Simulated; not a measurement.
# Cr2N: properties at the relaxed cell, part 2 of 3

The task, for Cr2N: see how the gap depends on the functional.

DFT PBE, scalar-relativistic, plane waves, PAW. The steps go on from the part before. Steps at another level of theory say so in their titles or inputs.

**3. Level of theory: r2SCAN**

File input.yaml:

```yaml
crystal:
  lattice:
    - [4.7719570551, 0.0, 0.0]
    - [-2.3859785275, 4.1326360355, 0.0]
    - [0.0, 0.0, 4.4033509034]
  atoms:
    - { symbol: Cr, position: [0.3258109447, 0.0, 0.2536972406], spin: 3.0 }
    - { symbol: Cr, position: [0.0, 0.3258109447, 0.2536972406], spin: 3.0 }
    - { symbol: Cr, position: [0.6741890553, 0.6741890553, 0.2536972406], spin: 3.0 }
    - { symbol: Cr, position: [0.0, 0.6741890553, 0.7463027594], spin: 3.0 }
    - { symbol: Cr, position: [0.6741890553, 0.0, 0.7463027594], spin: 3.0 }
    - { symbol: Cr, position: [0.3258109447, 0.3258109447, 0.7463027594], spin: 3.0 }
    - { symbol: "N", position: [0.3333333333, 0.6666666667, 0.5] }
    - { symbol: "N", position: [0.6666666667, 0.3333333333, 0.5] }
    - { symbol: "N", position: [0.0, 0.0, 0.0] }
basis:
  ecutwfc: 500
kpoints:
  mp_grid: { grid: [12, 12, 8] }
hamiltonian:
  xc: r2scan
scf:
  occupations: { method: gaussian, width: 0.1 }
  n_extra_bands: 22
output:
  forces: true
  stress: true
  eigenvalues: true
  populations: true
  dos: { projected: true, de: 0.02, nscf_kmesh: { grid: [18, 18, 12] } }
  bader: false
  write_density: true
  write_potential: true
  elf: true
  volumetric_format: npy
magnetization:
  spin_polarized: true
```

On the command line:

```console
$ dft run input.yaml --threads 2 --pin off --max-ram 5120MiB --backend cpu --events-out ev --progress --plain --runs-dir out
```

Standard output:

```text
Warning: RAYON_NUM_THREADS=2 ignored (pool sized by the plan → 2); use --threads N
scf.n_extra_bands = 22 over 50 filled bands (N_el = 99.0): the run solves 72 bands
Engine: dft, aarch64-unknown-linux-gnu
Pseudopotentials: kind: paw
Pseudopotential: Cr, paw, valence charge 14, recommended cutoff 500 eV (meta_gga), Cr.paw
Pseudopotential: N, paw, valence charge 5, recommended cutoff 500 eV (meta_gga), N.paw
Functional definition: r2SCAN
  parameter k0 = 0.174
  parameter k1 = 0.065
  parameter a1 = 4.9479
  exchange = r2scan_x(k0 = k0, k1 = k1, a1 = a1)
  correlation = r2scan_c
Crystal: 9 atoms, lattice volume = 86.837 Å³
Basis set: ecut = 500 eV, 2171 PW (Γ), exchange–correlation on 144×144×144 points (64 copies of the dense FFT grid, shifted against one another)
Bands: 72, of which v1, the nominal top of the filled ones, is band 50 counted from 1 (49 counted from 0)
Symmetry: 12 space group operations
Space group: P-31m (ITA 162), of the structure as read, at distance tolerance 4.4e-5 Å
Magnetic group: BNS 162.73 (UNI 1303), of the structure as read, at distance tolerance 4.4e-5 Å
k-points: 131 of 1152
Non-local potential: Cr, projectors of the file, l = 0: 3, l = 1: 2, l = 2: 3, l = 3: 1
Non-local potential: N, projectors of the file, l = 0: 2, l = 1: 2, l = 2: 1
PAW form: soft (Blöchl's): semilocal exchange-correlation on the pseudo side does not see the compensation charge
PAW frozen core: Cr, regenerated for the run's functional (the file was generated under x = pbe(κ = 0.804, μ = 0.2195149727645171), c = pbe(β = 0.06672455060314922))
PAW frozen core: N, regenerated for the run's functional (the file was generated under x = pbe(κ = 0.804, μ = 0.2195149727645171), c = pbe(β = 0.06672455060314922))
PAW one-centre angular grid: Cr, 590 points (default); XC on 160 Gauss nodes
PAW one-centre angular grid: N, 302 points (default); XC on 160 Gauss nodes
Initial density: superposition of atomic densities (chi_scale 0.1, normalization cell, long waves kept (reshape's long-wave potential 0.02 eV rms))
Starting moments: Σ|m| = 18 μB on 6 of 9 sites
Initial wavefunctions: pseudopotential atomic-orbital guess
Functional: x = r2scan, c = r2scan; τ floored in thin density (d = 2e-4 eV/Å³)
SCF iter   1: F=—  HF=-21457.046008 eV  |F-HF|=—  |Δ(HF+E_count)|=         —  Δρ=1.17e-1 (↑1.17e-1 ↓6.30e-2)  dr2=2.04e1  dr2_τ=4.55e-1  dr2_m=2.23e0  M=11.976 μB ∫|m|=12.764 μB  β_m=0.90  ethr=3.10e-3  ⟨swp⟩=5.4  Hψ=59100  notcnv=0  defer=71
Mixer restart at iter 1: flushing history
preconditioner: auto → Kerker (q_TF=auto, 2.789 Å⁻¹)  [metal: Δε(μ)=0.002 eV  Ē_g=10.374 eV  σ=0.100 eV  W_gap=0.01  n_scr=26 (ndim 8)  ℏωp=28.5 eV  f_vac=0.000  D(μ)=8.05/eV (n_scr^D=94)]
spin=Collinear: Kerker preconditioning applied to the charge; magnetization (m = ρ↑ − ρ↓) channel mixes plain (no charge-response kernel on spin).
SCF iter   2: F=—  HF=-21452.795570 eV  |F-HF|=—  |Δ(HF+E_count)|=    4.25e0  Δρ=4.26e-2 (↑4.26e-2 ↓4.17e-2)  dr2=6.05e0  dr2_τ=3.73e-2  dr2_m=5.75e-2  M=11.273 μB ∫|m|=12.313 μB  β_m=1.00  ethr=3.10e-3  ⟨swp⟩=3.0  Hψ=38117  notcnv=0  defer=2210  κ⁻¹=1.0e0(r=1)
SCF iter   3: F=—  HF=-21451.815348 eV  |F-HF|=—  |Δ(HF+E_count)|=   9.80e-1  Δρ=1.84e-2 (↑1.84e-2 ↓1.69e-2)  dr2=7.50e-1  dr2_τ=1.22e-2  dr2_m=1.24e-2  M=10.513 μB ∫|m|=11.801 μB  β_m=1.00  ethr=3.10e-3  ⟨swp⟩=2.6  Hψ=32941  notcnv=0  defer=2226  κ⁻¹=9.6e-2(r=2)
SCF iter   4: F=—  HF=-21452.061256 eV  |F-HF|=—  |Δ(HF+E_count)|=   2.46e-1  Δρ=1.38e-2 (↑1.38e-2 ↓1.36e-2)  dr2=3.61e-1  dr2_τ=7.94e-3  dr2_m=2.39e-2  M=10.055 μB ∫|m|=11.339 μB  β_m=1.00  ethr=7.57e-4  ⟨swp⟩=2.0  Hψ=25016  notcnv=0  defer=2283  κ⁻¹=3.1e-3(r=3)
SCF iter   5: F=—  HF=-21452.661685 eV  |F-HF|=—  |Δ(HF+E_count)|=   6.00e-1  Δρ=4.42e-3 (↑4.11e-3 ↓4.42e-3)  dr2=2.46e-2  dr2_τ=4.92e-4  dr2_m=1.02e-2  M=8.758 μB ∫|m|=9.885 μB  β_m=1.00  ethr=3.64e-4  ⟨swp⟩=2.0  Hψ=32195  notcnv=0  defer=2283  κ⁻¹=1.3e-4(r=4)
SCF iter   6: F=—  HF=-21453.556655 eV  |F-HF|=—  |Δ(HF+E_count)|=         —  Δρ=3.90e-2 (↑3.90e-2 ↓3.35e-2)  dr2=4.03e-2  dr2_τ=3.29e-2  dr2_m=1.04e0  M=6.232 μB ∫|m|=7.075 μB  β_m=1.00  ethr=2.48e-5  ⟨swp⟩=2.9  Hψ=33839  notcnv=0  defer=2283
Mixer restart at iter 6: flushing history
SCF iter   7: F=—  HF=-21453.028896 eV  |F-HF|=—  |Δ(HF+E_count)|=   5.28e-1  Δρ=3.68e-3 (↑2.69e-3 ↓3.68e-3)  dr2=2.12e-2  dr2_τ=4.99e-4  dr2_m=1.25e-3  M=6.359 μB ∫|m|=7.045 μB  β_m=1.00  ethr=5.05e-5  ⟨swp⟩=2.3  Hψ=35517  notcnv=0  defer=2357
SCF iter   8: F=—  HF=-21453.023036 eV  |F-HF|=—  |Δ(HF+E_count)|=   5.86e-3  Δρ=2.34e-3 (↑1.09e-3 ↓2.34e-3)  dr2=5.84e-3  dr2_τ=1.59e-4  dr2_m=1.23e-3  M=6.319 μB ∫|m|=6.964 μB  β_m=1.00  ethr=2.14e-5  ⟨swp⟩=2.5  Hψ=31045  notcnv=0  defer=2362  κ⁻¹=1.0e0(r=1)
[... 5 lines left out ...]
SCF iter  14: F=—  HF=-21453.023145 eV  |F-HF|=—  |Δ(HF+E_count)|=   4.37e-5  Δρ=6.58e-5 (↑6.58e-5 ↓4.81e-5)  dr2=4.00e-6  dr2_τ=8.50e-8  dr2_m=3.02e-7  M=6.063 μB ∫|m|=6.656 μB  β_m=1.00  ethr=8.52e-9  ⟨swp⟩=2.0  Hψ=31962  notcnv=0  defer=2363  κ⁻¹=3.3e-5(r=7)
SCF iter  15: F=—  HF=-21453.023159 eV  |F-HF|=—  |Δ(HF+E_count)|=   1.41e-5  Δρ=3.15e-5 (↑3.15e-5 ↓2.08e-5)  dr2=7.30e-7  dr2_τ=2.18e-8  dr2_m=8.06e-8  M=6.054 μB ∫|m|=6.646 μB  β_m=1.00  ethr=4.04e-9  ⟨swp⟩=2.0  Hψ=32171  notcnv=0  defer=2360  κ⁻¹=7.5e-6(r=8)
SCF iter  16: F=—  HF=-21453.023159 eV  |F-HF|=—  |Δ(HF+E_count)|=   2.02e-8  Δρ=2.19e-5 (↑2.19e-5 ↓1.65e-5)  dr2=2.67e-7  dr2_τ=1.43e-8  dr2_m=1.19e-7  M=6.055 μB ∫|m|=6.647 μB  β_m=1.00  ethr=7.38e-10  ⟨swp⟩=2.0  Hψ=32037  notcnv=0  defer=2360  κ⁻¹=1.2e-5(r=8)
SCF iter  17: F=—  HF=-21453.023162 eV  |F-HF|=—  |Δ(HF+E_count)|=   3.84e-6  Δρ=1.19e-5 (↑1.19e-5 ↓7.88e-6)  dr2=6.36e-8  dr2_τ=3.34e-9  dr2_m=4.23e-8  M=6.060 μB ∫|m|=6.653 μB  β_m=1.00  ethr=2.70e-10  ⟨swp⟩=2.1  Hψ=32232  notcnv=0  defer=2360  κ⁻¹=1.6e-5(r=8)
SCF iter  18: F=—  HF=-21453.023162 eV  |F-HF|=—  |Δ(HF+E_count)|=   8.05e-8  Δρ=7.01e-6 (↑7.01e-6 ↓6.64e-6)  dr2=1.59e-8  dr2_τ=1.85e-9  dr2_m=2.69e-8  M=6.060 μB ∫|m|=6.653 μB  β_m=1.00  ethr=6.42e-11  ⟨swp⟩=2.0  Hψ=32046  notcnv=0  defer=2360  κ⁻¹=7.8e-6(r=8)
SCF iter  19: F=—  HF=-21453.023163 eV  |F-HF|=—  |Δ(HF+E_count)|=   2.31e-7  Δρ=2.14e-6 (↑2.07e-6 ↓2.14e-6)  dr2=4.58e-9  dr2_τ=1.86e-10  dr2_m=7.50e-10  M=6.058 μB ∫|m|=6.651 μB  β_m=1.00  ethr=1.60e-11  ⟨swp⟩=2.0  Hψ=32196  notcnv=0  defer=2360  κ⁻¹=2.1e-6(r=8)
SCF iter  20: F=-21453.023163 eV  HF=-21453.023163 eV  |F-HF|=3.10e-9  |Δ(HF+E_count)|=   2.40e-8  Δρ=1.23e-6 (↑1.23e-6 ↓1.10e-6)  dr2=1.99e-9  dr2_τ=5.66e-11  dr2_m=9.58e-11  M=6.057 μB ∫|m|=6.650 μB  ethr=4.63e-12  ⟨swp⟩=10.6  Hψ=108333  notcnv=0
SCF 1 converged in 20 iterations: F = -21453.023163 eV  dr2 = 1.99e-9
Symmetry: 2 space group operations
k-points: 320 of 1152 (time reversal used)
Initial density: read from a saved state, or passed on in memory by an earlier SCF of this step, an earlier step, the calling program or the single point that the run made first
Starting moments: Σ|m| = 18 μB on 6 of 9 sites; this step starts from the density that it was given
Initial wavefunctions: those read from a saved state, or passed on in memory by an earlier step or the calling program
iter 1 solved again at ethr=2.01e-12 eV; its pass at ethr=1.01e-6 eV (dr2=1.99e-9 eV) is discarded
SCF iter   1: F=—  HF=-21453.023163 eV  |F-HF|=—  |Δ(HF+E_count)|=         —  Δρ=1.23e-6 (↑1.23e-6 ↓1.10e-6)  dr2=1.99e-9  dr2_τ=5.66e-11  dr2_m=9.59e-11  M=6.057 μB ∫|m|=6.650 μB  ethr=2.01e-12  ⟨swp⟩=1.0  Hψ=184174  notcnv=0
preconditioner: auto → Kerker (q_TF=auto, 2.789 Å⁻¹)  [metal: Δε(μ)=0.000 eV  Ē_g=8.861 eV  σ=0.100 eV  W_gap=0.00  n_scr=26 (ndim 8)  ℏωp=28.5 eV  f_vac=0.000  D(μ)=8.68/eV (n_scr^D=106)]
spin=Collinear: Kerker preconditioning applied to the charge; magnetization (m = ρ↑ − ρ↓) channel mixes plain (no charge-response kernel on spin).
SCF iter   2: F=-21453.023163 eV  HF=-21453.023163 eV  |F-HF|=3.54e-9  |Δ(HF+E_count)|=   5.22e-9  Δρ=1.10e-6 (↑1.08e-6 ↓1.10e-6)  dr2=4.38e-9  dr2_τ=7.84e-11  dr2_m=1.05e-10  M=6.057 μB ∫|m|=6.650 μB  ethr=2.01e-12  ⟨swp⟩=1.0  Hψ=142717  notcnv=0
SCF 2 converged in 2 iterations: F = -21453.023163 eV  dr2 = 4.38e-9
Symmetry: 4 space group operations
k-points: 320 of 1152
```

It took 12 min on 2 threads of Arm Neoverse V1, shared host.

The run hit its time limit, so its numbers aren't used.

(Part 2 of 3 ends here.)
